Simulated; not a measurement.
**CH₅BF₃N: trial inputs and their diagnosis**

Aim: try 3 inputs for CH₅BF₃N as typed, read how each ends, and find what has to change.

Method: the settings change from run to run; program: unnamed code, Gaussian basis.

## Step 1: The molecule

The structure was relaxed beforehand with PBE0-D4 in a triple-zeta def2 set.

11 atoms, charge 0, spin multiplicity 1.

Atoms are counted from 1 here; the program's logs count them from 0.

Bond lengths: C1–N2 1.471 Å, C1–H7 1.090 Å, C1–H8 1.088 Å, C1–H9 1.088 Å, N2–B3 1.658 Å, N2–H10 1.016 Å, N2–H11 1.016 Å, B3–F4 1.371 Å, B3–F5 1.372 Å, B3–F6 1.371 Å. Angles: N2–C1–H7 111.3°, N2–C1–H8 108.3°, N2–C1–H9 108.3°, H7–C1–H8 110.0°, H7–C1–H9 110.0°, H8–C1–H9 108.7°, C1–N2–B3 114.2°, C1–N2–H10 110.8°, C1–N2–H11 110.8°, B3–N2–H10 106.9°, B3–N2–H11 106.9°, H10–N2–H11 106.8°, N2–B3–F4 105.0°, N2–B3–F5 103.9°, N2–B3–F6 105.0°, F4–B3–F5 113.9°, F4–B3–F6 113.9°, F5–B3–F6 113.9°.

Coordinates:

```xyz
11
CH5BF3N
C     0.0083   -0.9399    0.9232
N     0.5467   -0.1993   -0.2287
B    -0.4054    1.0621   -0.7308
F    -1.6005    0.4872   -1.0795
F     0.2851    1.5933   -1.7907
F    -0.4872    1.8981    0.3529
H     0.6691   -1.7571    1.2134
H    -0.9701   -1.3305    0.6514
H    -0.1105   -0.2445    1.7515
H     1.4616    0.1880   -0.0135
H     0.6684   -0.8145   -1.0287
```

## Step 2: Attempt 1

Input file in.yaml:

```yaml
crystal:
  periodic: [false, false, false]
  atoms:
    - {symbol: C, position_ang: [0.008321, -0.939948, 0.923173]}
    - {symbol: N, position_ang: [0.546738, -0.199324, -0.228709]}
    - {symbol: B, position_ang: [-0.405425, 1.062067, -0.730806]}
    - {symbol: F, position_ang: [-1.600501, 0.487242, -1.079514]}
    - {symbol: F, position_ang: [0.285062, 1.593304, -1.790702]}
    - {symbol: F, position_ang: [-0.487196, 1.898142, 0.352915]}
    - {symbol: H, position_ang: [0.669101, -1.757080, 1.213440]}
    - {symbol: H, position_ang: [-0.970149, -1.330508, 0.651398]}
    - {symbol: H, position_ang: [-0.110526, -0.244540, 1.751462]}
    - {symbol: h, position_ang: [1.461563, 0.188017, -0.013526]}
    - {symbol: H, position_ang: [0.668410, -0.814472, -1.028733]}
basis:
  gaussian: {orbitals: aug-cc-pVDZ}
hamiltonian: {xc: {name: BHLYP}, dispersion: d3bjatm}
```

Started as:

```
$ dft run in.yaml --threads 4 --pin off --events-out ev --progress --plain --max-ram 10444MiB
```

The program printed:

```text
Error: YAML parse error: error: line 13 column 16: `h` is not an element symbol (H … Og, case-exact)
  --> <input>:13:16
   |
11 |     - {symbol: H, position_ang: [-0.970149, -1.330508, 0.651398]}
12 |     - {symbol: H, position_ang: [-0.110526, -0.244540, 1.751462]}
13 |     - {symbol: h, position_ang: [1.461563, 0.188017, -0.013526]}
   |                ^ `h` is not an element symbol (H … Og, case-exact)
14 |     - {symbol: H, position_ang: [0.668410, -0.814472, -1.028733]}
15 | basis:
   |
```

Run time: 0.05 s. Hardware: 4 threads of AMD EPYC 9R45, shared host.

Diagnosis: The program refused the input. An element symbol is wrong. To mend it, correct the symbol.

## Step 3: Attempt 2

Input file in.yaml:

```yaml
crystal:
  periodic: [false, false, false]
  atoms:
    - {symbol: C, position_ang: [0.008321, -0.939948, 0.923173]}
    - {symbol: N, position_ang: [0.546738, -0.199324, -0.228709]}
    - {symbol: B, position_ang: [-0.405425, 1.062067, -0.730806]}
    - {symbol: F, position_ang: [-1.600501, 0.487242, -1.079514]}
    - {symbol: Xx, position_ang: [0.285062, 1.593304, -1.790702]}
    - {symbol: F, position_ang: [-0.487196, 1.898142, 0.352915]}
    - {symbol: H, position_ang: [0.669101, -1.757080, 1.213440]}
    - {symbol: H, position_ang: [-0.970149, -1.330508, 0.651398]}
    - {symbol: H, position_ang: [-0.110526, -0.244540, 1.751462]}
    - {symbol: H, position_ang: [1.461563, 0.188017, -0.013526]}
    - {symbol: H, position_ang: [0.668410, -0.814472, -1.028733]}
basis:
  gaussian: {orbitals: "6-31G*"}
hamiltonian: {xc: {name: BHLYP}}
```

Launched as before.

The program printed:

```text
Error: YAML parse error: error: line 8 column 16: `Xx` is not an element symbol (H … Og, case-exact)
  --> <input>:8:16
   |
 6 |     - {symbol: B, position_ang: [-0.405425, 1.062067, -0.730806]}
 7 |     - {symbol: F, position_ang: [-1.600501, 0.487242, -1.079514]}
 8 |     - {symbol: Xx, position_ang: [0.285062, 1.593304, -1.790702]}
   |                ^ `Xx` is not an element symbol (H … Og, case-exact)
 9 |     - {symbol: F, position_ang: [-0.487196, 1.898142, 0.352915]}
10 |     - {symbol: H, position_ang: [0.669101, -1.757080, 1.213440]}
   |
```

It took 0.05 s on 4 threads of AMD EPYC 9R45, shared host.

Diagnosis: The program refused the input. An element symbol is wrong. To mend it, correct the symbol.

## Step 4: Attempt 3

Input file in.yaml:

```yaml
crystal:
  periodic: [false, false, false]
  atoms:
    - {symbol: C, position_ang: [0.018306, -2.067885, 2.030980]}
    - {symbol: N, position_ang: [1.202823, -0.438514, -0.503160]}
    - {symbol: B, position_ang: [-0.891935, 2.336547, -1.607774]}
    - {symbol: F, position_ang: [-3.521102, 1.071932, -2.374930]}
    - {symbol: F, position_ang: [0.627137, 3.505268, -3.939544]}
    - {symbol: F, position_ang: [-1.071830, 4.175913, 0.776413]}
    - {symbol: H, position_ang: [1.472021, -3.865575, 2.669568]}
    - {symbol: H, position_ang: [-2.134327, -2.927117, 1.433075]}
    - {symbol: H, position_ang: [-0.243156, -0.537989, 3.853217]}
    - {symbol: H, position_ang: [3.215439, 0.413637, -0.029757]}
    - {symbol: H, position_ang: [1.470502, -1.791838, -2.263212]}
basis:
  gaussian: {orbitals: 6-31G}
hamiltonian: {xc: {name: revPBE}}
```

Same command.

The program printed (excerpt; [...] marks lines left out):

```text
Functional definition: revPBE
  name "revPBE"
  cite "Zhang & Yang, Phys. Rev. Lett. 80, 890 (1998) doi:10.1103/PhysRevLett.80.890"
  cite "Perdew, Burke & Ernzerhof, Phys. Rev. Lett. 77, 3865 (1996) doi:10.1103/PhysRevLett.77.3865"
[...]
770 factors; integrals over basis functions are off by at most 3.5e-4 eV
[...]
mean field -11391.42578895 eV, -418.6271763581 hartree, gradient 1.9e-6 eV, S^2 0.000000; 10 other end points of the search recorded, 0 dependent functions left out
reference -11391.42584940 eV, -418.6271785799 hartree; 25, 25 occupied and 39, 39 virtual orbitals, 770 factors
Total energy: -11391.42584940 eV, -418.6271785799 hartree
```

It took 15 s on 4 threads of AMD EPYC 9R45, shared host.

Diagnosis: It ended without an error, which proves nothing about the input. The geometry is stretched to more than twice its size. The shortest distance is 2.24 Å (N2–H10), against 1.02 Å in the relaxed molecule. Its energy is no property of the relaxed molecule. To mend it, use the relaxed coordinates.

## Step 5: Summary

| attempt | level | ended | cause | time |
| --- | --- | --- | --- | --- |
| 1 | BHLYP/aug-cc-pVDZ | refused | an element symbol is wrong | 0.05 s |
| 2 | BHLYP/6-31G* | refused | an element symbol is wrong | 0.05 s |
| 3 | revPBE/6-31G | converged | the geometry is stretched to more than twice its size | 15 s |

In words: 2 refused, 1 converged. A refusal costs next to no computing time. The dangerous case is the input that converges on a wrong geometry, charge, spin, basis or grid: often only a look at the input shows it.
